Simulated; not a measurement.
# CH7BOSi: single points with varied inputs

Aim: run CH7BOSi under a spread of inputs, and see what each costs and gives.

Program: an electronic-structure code, Gaussian basis. Level of theory: the settings change from run to run. These are calculated values, not measurements.

## (1) The geometry

An earlier PBE0-D4 in a triple-zeta def2 set relaxation fixed the geometry.

SMILES `BC[SiH2]O`, 11 atoms, charge 0, spin multiplicity 1.

Atoms are counted from 1 here; the program's logs count them from 0.

Bond lengths: B1–C2 1.533 Å, B1–H5 1.198 Å, B1–H6 1.198 Å, C2–Si3 1.887 Å, C2–H7 1.095 Å, C2–H8 1.096 Å, Si3–O4 1.648 Å, Si3–H9 1.480 Å, Si3–H10 1.489 Å, O4–H11 0.958 Å. Angles: C2–B1–H5 120.7°, C2–B1–H6 120.8°, H5–B1–H6 118.4°, B1–C2–Si3 110.4°, B1–C2–H7 114.2°, B1–C2–H8 113.6°, Si3–C2–H7 103.3°, Si3–C2–H8 103.9°, H7–C2–H8 110.4°, C2–Si3–O4 110.9°, C2–Si3–H9 110.9°, C2–Si3–H10 109.1°, O4–Si3–H9 105.1°, O4–Si3–H10 110.6°, H9–Si3–H10 110.2°, Si3–O4–H11 117.9°.

## (2) B97/def2-TZVP

Set apart from the defaults: high accuracy.

Contents of in.yaml:

```yaml
crystal:
  periodic: [false, false, false]
  atoms:
    - {symbol: B, position_ang: [-0.666070, 1.698915, -0.205337]}
    - {symbol: C, position_ang: [-0.485668, 0.237837, -0.634242]}
    - {symbol: Si, position_ang: [0.694764, -0.651550, 0.538552]}
    - {symbol: O, position_ang: [0.986332, -2.189490, 0.022783]}
    - {symbol: H, position_ang: [0.077035, 2.549697, -0.604395]}
    - {symbol: H, position_ang: [-1.515234, 2.007548, 0.581667]}
    - {symbol: H, position_ang: [-0.010541, 0.113324, -1.613156]}
    - {symbol: H, position_ang: [-1.406770, -0.353607, -0.578487]}
    - {symbol: H, position_ang: [2.020554, 0.007063, 0.554430]}
    - {symbol: H, position_ang: [0.107323, -0.659551, 1.906243]}
    - {symbol: H, position_ang: [0.263674, -2.817285, 0.052442]}
basis:
  gaussian: {orbitals: def2-TZVP}
hamiltonian: {xc: {name: B97}}
accuracy: high
output: {forces: true}
```

On the command line:

```sh
$ dft run in.yaml --threads 2 --pin off --events-out ev --progress --plain --max-ram 4352MiB
```

Output (excerpt; [...] marks lines left out):

```text
Functional definition: B97
  name "B97"
  cite "Becke, J. Chem. Phys. 107, 8554 (1997) doi:10.1063/1.475007"
[...]
      + integral(e_c_pw_opposite_spin*poly(b97_u_opposite, cos0, cos1, cos2))
3207 factors; integrals over basis functions are off by at most 3.9e-9 eV
[...]
mean field -11752.51164051 eV, -431.8968366503 hartree, gradient 5.7e-8 eV, S^2 0.000000; 0 other end points of the search recorded, 0 dependent functions left out
[...]
reference -11752.51164330 eV, -431.8968367527 hartree; 20, 20 occupied and 152, 152 virtual orbitals, 3207 factors
Total energy: -11752.51164330 eV, -431.8968367527 hartree
Atom 0 at    -0.666070     1.698915    -0.205337 Å, force    -0.045531     0.204762     0.032398 eV/Å
Atom 1 at    -0.485668     0.237837    -0.634242 Å, force    -0.044600    -0.028439    -0.074310 eV/Å
Atom 2 at     0.694764    -0.651550     0.538552 Å, force     0.083391     0.099850     0.180227 eV/Å
Atom 3 at     0.986332    -2.189490     0.022783 Å, force     0.117749    -0.157341    -0.060250 eV/Å
Atom 4 at     0.077035     2.549697    -0.604395 Å, force    -0.016415    -0.007257     0.011124 eV/Å
Atom 5 at    -1.515234     2.007548     0.581667 Å, force     0.016000     0.004389    -0.013683 eV/Å
Atom 6 at    -0.010541     0.113324    -1.613156 Å, force     0.005264    -0.007839    -0.055200 eV/Å
Atom 7 at    -1.406770    -0.353607    -0.578487 Å, force    -0.047203    -0.028308    -0.016412 eV/Å
Atom 8 at     2.020554     0.007063     0.554430 Å, force    -0.013479    -0.007788     0.005459 eV/Å
Atom 9 at     0.107323    -0.659551     1.906243 Å, force     0.012215     0.002680    -0.009119 eV/Å
Atom 10 at     0.263674    -2.817285     0.052442 Å, force    -0.067390    -0.074709    -0.000235 eV/Å
Dipole moment:    -0.275491    -0.247948    -0.062042 e Å
```

Run time: 27 s. Hardware: 2 threads of AMD EPYC 7B13, shared host; peak memory 1.1 GiB.

Largest force 0.222 eV/Å, dipole 1.81 D.

## (3) PBE-QIDH/def2-SVP

This run has finite nuclei.

Edit in.yaml of step 2 so:

```diff
@@ -15,5 +15,4 @@
 basis:
-  gaussian: {orbitals: def2-TZVP}
-hamiltonian: {xc: {name: B97}}
-accuracy: high
+  gaussian: {orbitals: def2-SVP, nuclear_model: gaussian}
+hamiltonian: {xc: {name: PBE-QIDH}}
 output: {forces: true}
```

The command is unchanged.

Output (excerpt; [...] marks lines left out):

```text
Functional definition: PBE-QIDH
  name "PBE-QIDH"
  cite "Brémond, Sancho-García, Pérez-Jiménez & Adamo, J. Chem. Phys. 141, 031101 (2014) doi:10.1063/1.4890314"
  cite "Perdew, Burke & Ernzerhof, Phys. Rev. Lett. 77, 3865 (1996) doi:10.1103/PhysRevLett.77.3865"
[...]
947 factors; integrals over basis functions are off by at most 1.1e-3 eV
[...]
mean field -11730.00404571 eV, -431.0696977974 hartree, gradient 7.3e-6 eV, S^2 0.000000; 0 other end points of the search recorded, 0 dependent functions left out
8 core orbitals not correlated: weight in the atoms' cores, before any rotation towards them, 1.000 or more for the frozen orbitals, at most 0.000 for the correlated occupied ones
reference -11730.00405739 eV, -431.0696982267 hartree; 12, 12 occupied and 75, 75 virtual orbitals, 947 factors
second order -15.83543671 eV of doubles, -0.00000000 eV of singles
[...]
Atom 1 at    -0.485668     0.237837    -0.634242 Å, force     0.097895    -0.178035     0.059177 eV/Å
Atom 2 at     0.694764    -0.651550     0.538552 Å, force     0.022215     0.372789     0.173940 eV/Å
Atom 3 at     0.986332    -2.189490     0.022783 Å, force    -0.033059    -0.454551    -0.141670 eV/Å
Atom 4 at     0.077035     2.549697    -0.604395 Å, force     0.100590     0.119574    -0.048690 eV/Å
Atom 5 at    -1.515234     2.007548     0.581667 Å, force    -0.112603     0.047256     0.111486 eV/Å
Atom 6 at    -0.010541     0.113324    -1.613156 Å, force     0.028784     0.014992    -0.095730 eV/Å
Atom 7 at    -1.406770    -0.353607    -0.578487 Å, force    -0.098102    -0.023054    -0.004925 eV/Å
Atom 8 at     2.020554     0.007063     0.554430 Å, force    -0.079889     0.006306     0.011425 eV/Å
Atom 9 at     0.107323    -0.659551     1.906243 Å, force     0.014228     0.018575    -0.036433 eV/Å
Atom 10 at     0.263674    -2.817285     0.052442 Å, force     0.077673     0.064141    -0.002315 eV/Å
Dipole moment:    -0.291393    -0.240953    -0.048980 e Å
```

It took 3.8 s on 2 threads of AMD EPYC 7B13, shared host.

Largest force 0.477 eV/Å, dipole 1.83 D.

## (4) B2PLYP/def2-SVP

Options: coordinates scaled by 0.96, a grid of angular degree 11.

Contents of in.yaml:

```yaml
crystal:
  periodic: [false, false, false]
  atoms:
    - {symbol: B, position_ang: [-0.639428, 1.630958, -0.197124]}
    - {symbol: C, position_ang: [-0.466241, 0.228324, -0.608872]}
    - {symbol: Si, position_ang: [0.666973, -0.625488, 0.517010]}
    - {symbol: O, position_ang: [0.946879, -2.101910, 0.021872]}
    - {symbol: H, position_ang: [0.073954, 2.447709, -0.580219]}
    - {symbol: H, position_ang: [-1.454625, 1.927246, 0.558400]}
    - {symbol: H, position_ang: [-0.010119, 0.108791, -1.548629]}
    - {symbol: H, position_ang: [-1.350499, -0.339463, -0.555348]}
    - {symbol: H, position_ang: [1.939732, 0.006781, 0.532253]}
    - {symbol: H, position_ang: [0.103030, -0.633169, 1.829994]}
    - {symbol: H, position_ang: [0.253127, -2.704594, 0.050344]}
basis:
  gaussian: {orbitals: def2-SVP, final_grid: {core_spheres: 5, valence_spheres: 4, degree: 11}}
hamiltonian: {xc: {name: B2PLYP}}
output: {forces: true}
```

The command is unchanged.

Output (excerpt; [...] marks lines left out):

```text
Functional definition: B2PLYP
  name "B2PLYP"
  cite "Grimme, J. Chem. Phys. 124, 034108 (2006) doi:10.1063/1.2148954"
  cite "Becke, Phys. Rev. A 38, 3098 (1988) doi:10.1103/PhysRevA.38.3098"
  cite "Lee, Yang & Parr, Phys. Rev. B 37, 785 (1988) doi:10.1103/PhysRevB.37.785"
[...]
942 factors; integrals over basis functions are off by at most 1.3e-3 eV
[...]
mean field -11734.48367031 eV, -431.2343209650 hartree, gradient 3.7e-6 eV, S^2 0.000000; 0 other end points of the search recorded, 0 dependent functions left out
8 core orbitals not correlated: weight in the atoms' cores, before any rotation towards them, 1.000 or more for the frozen orbitals, at most 0.000 for the correlated occupied ones
reference -11734.48377621 eV, -431.2343248570 hartree; 12, 12 occupied and 75, 75 virtual orbitals, 942 factors
second order -16.87723110 eV of doubles, -0.00000000 eV of singles
[...]
Atom 1 at    -0.466241     0.228324    -0.608872 Å, force    -0.223816    -0.003242    -0.261149 eV/Å
Atom 2 at     0.666973    -0.625488     0.517010 Å, force     0.086986     1.659900     0.993498 eV/Å
Atom 3 at     0.946879    -2.101910     0.021872 Å, force     2.306589    -1.423076    -1.077522 eV/Å
Atom 4 at     0.073954     2.447709    -0.580219 Å, force     0.959743     1.155008    -0.487826 eV/Å
Atom 5 at    -1.454625     1.927246     0.558400 Å, force    -1.098475     0.456233     1.029151 eV/Å
Atom 6 at    -0.010119     0.108791    -1.548629 Å, force     0.889938    -0.229321    -1.697142 eV/Å
Atom 7 at    -1.350499    -0.339463    -0.555348 Å, force    -1.549001    -1.066689     0.182808 eV/Å
Atom 8 at     1.939732     0.006781     0.532253 Å, force     1.137682     0.672567     0.041783 eV/Å
Atom 9 at     0.103030    -0.633169     1.829994 Å, force    -0.513173     0.039930     1.207740 eV/Å
Atom 10 at     0.253127    -2.704594     0.050344 Å, force    -1.849757    -1.953712    -0.019216 eV/Å
Dipole moment:    -0.275035    -0.300863    -0.076235 e Å
```

Run time: 1.9 s. Hardware: 2 threads of AMD EPYC 7B13, shared host.

Largest force 2.917 eV/Å, dipole 1.99 D.

## (5) PBE/def2-TZVPP

Contents of in.yaml:

```yaml
crystal:
  periodic: [false, false, false]
  atoms:
    - {symbol: B, position_ang: [-0.666070, 1.698915, -0.205337]}
    - {symbol: C, position_ang: [-0.485668, 0.237837, -0.634242]}
    - {symbol: Si, position_ang: [0.694764, -0.651550, 0.538552]}
    - {symbol: O, position_ang: [0.986332, -2.189490, 0.022783]}
    - {symbol: H, position_ang: [0.077035, 2.549697, -0.604395]}
    - {symbol: H, position_ang: [-1.515234, 2.007548, 0.581667]}
    - {symbol: H, position_ang: [-0.010541, 0.113324, -1.613156]}
    - {symbol: H, position_ang: [-1.406770, -0.353607, -0.578487]}
    - {symbol: H, position_ang: [2.020554, 0.007063, 0.554430]}
    - {symbol: H, position_ang: [0.107323, -0.659551, 1.906243]}
    - {symbol: H, position_ang: [0.263674, -2.817285, 0.052442]}
basis:
  gaussian: {orbitals: def2-TZVPP}
hamiltonian: {xc: {name: PBE}}
output: {forces: true}
```

Launched as before.

Output (excerpt; [...] marks lines left out):

```text
Functional definition: PBE
  name "PBE"
  cite "Perdew, Burke & Ernzerhof, Phys. Rev. Lett. 77, 3865 (1996) doi:10.1103/PhysRevLett.77.3865"
  parent pbe
[...]
1201 factors; their error is unknown
[...]
mean field -11745.44162286 eV, -431.6370182940 hartree, gradient 2.6e-5 eV, S^2 0.000000; 0 other end points of the search recorded, 0 dependent functions left out
[...]
reference -11745.44166944 eV, -431.6370200058 hartree; 20, 20 occupied and 213, 213 virtual orbitals, 1201 factors
Total energy: -11745.44166944 eV, -431.6370200058 hartree
Atom 0 at    -0.666070     1.698915    -0.205337 Å, force    -0.004151    -0.013454    -0.009160 eV/Å
Atom 1 at    -0.485668     0.237837    -0.634242 Å, force    -0.095236     0.210614    -0.036744 eV/Å
Atom 2 at     0.694764    -0.651550     0.538552 Å, force    -0.044739     0.260004     0.184196 eV/Å
Atom 3 at     0.986332    -2.189490     0.022783 Å, force     0.466193    -0.195936    -0.177941 eV/Å
Atom 4 at     0.077035     2.549697    -0.604395 Å, force     0.079362     0.090149    -0.041849 eV/Å
Atom 5 at    -1.515234     2.007548     0.581667 Å, force    -0.089352     0.034090     0.082347 eV/Å
Atom 6 at    -0.010541     0.113324    -1.613156 Å, force     0.105823    -0.032203    -0.178628 eV/Å
Atom 7 at    -1.406770    -0.353607    -0.578487 Å, force    -0.165058    -0.124456     0.024546 eV/Å
Atom 8 at     2.020554     0.007063     0.554430 Å, force     0.145884     0.057522    -0.008491 eV/Å
Atom 9 at     0.107323    -0.659551     1.906243 Å, force    -0.061826     0.015935     0.148839 eV/Å
Atom 10 at     0.263674    -2.817285     0.052442 Å, force    -0.336900    -0.302266     0.012885 eV/Å
Dipole moment:    -0.251373    -0.274319    -0.067945 e Å
```

Wall time 2.7 s (2 threads of AMD EPYC 7B13, shared host).

Largest force 0.536 eV/Å, dipole 1.82 D.

(Continued in part 2 of 2.)
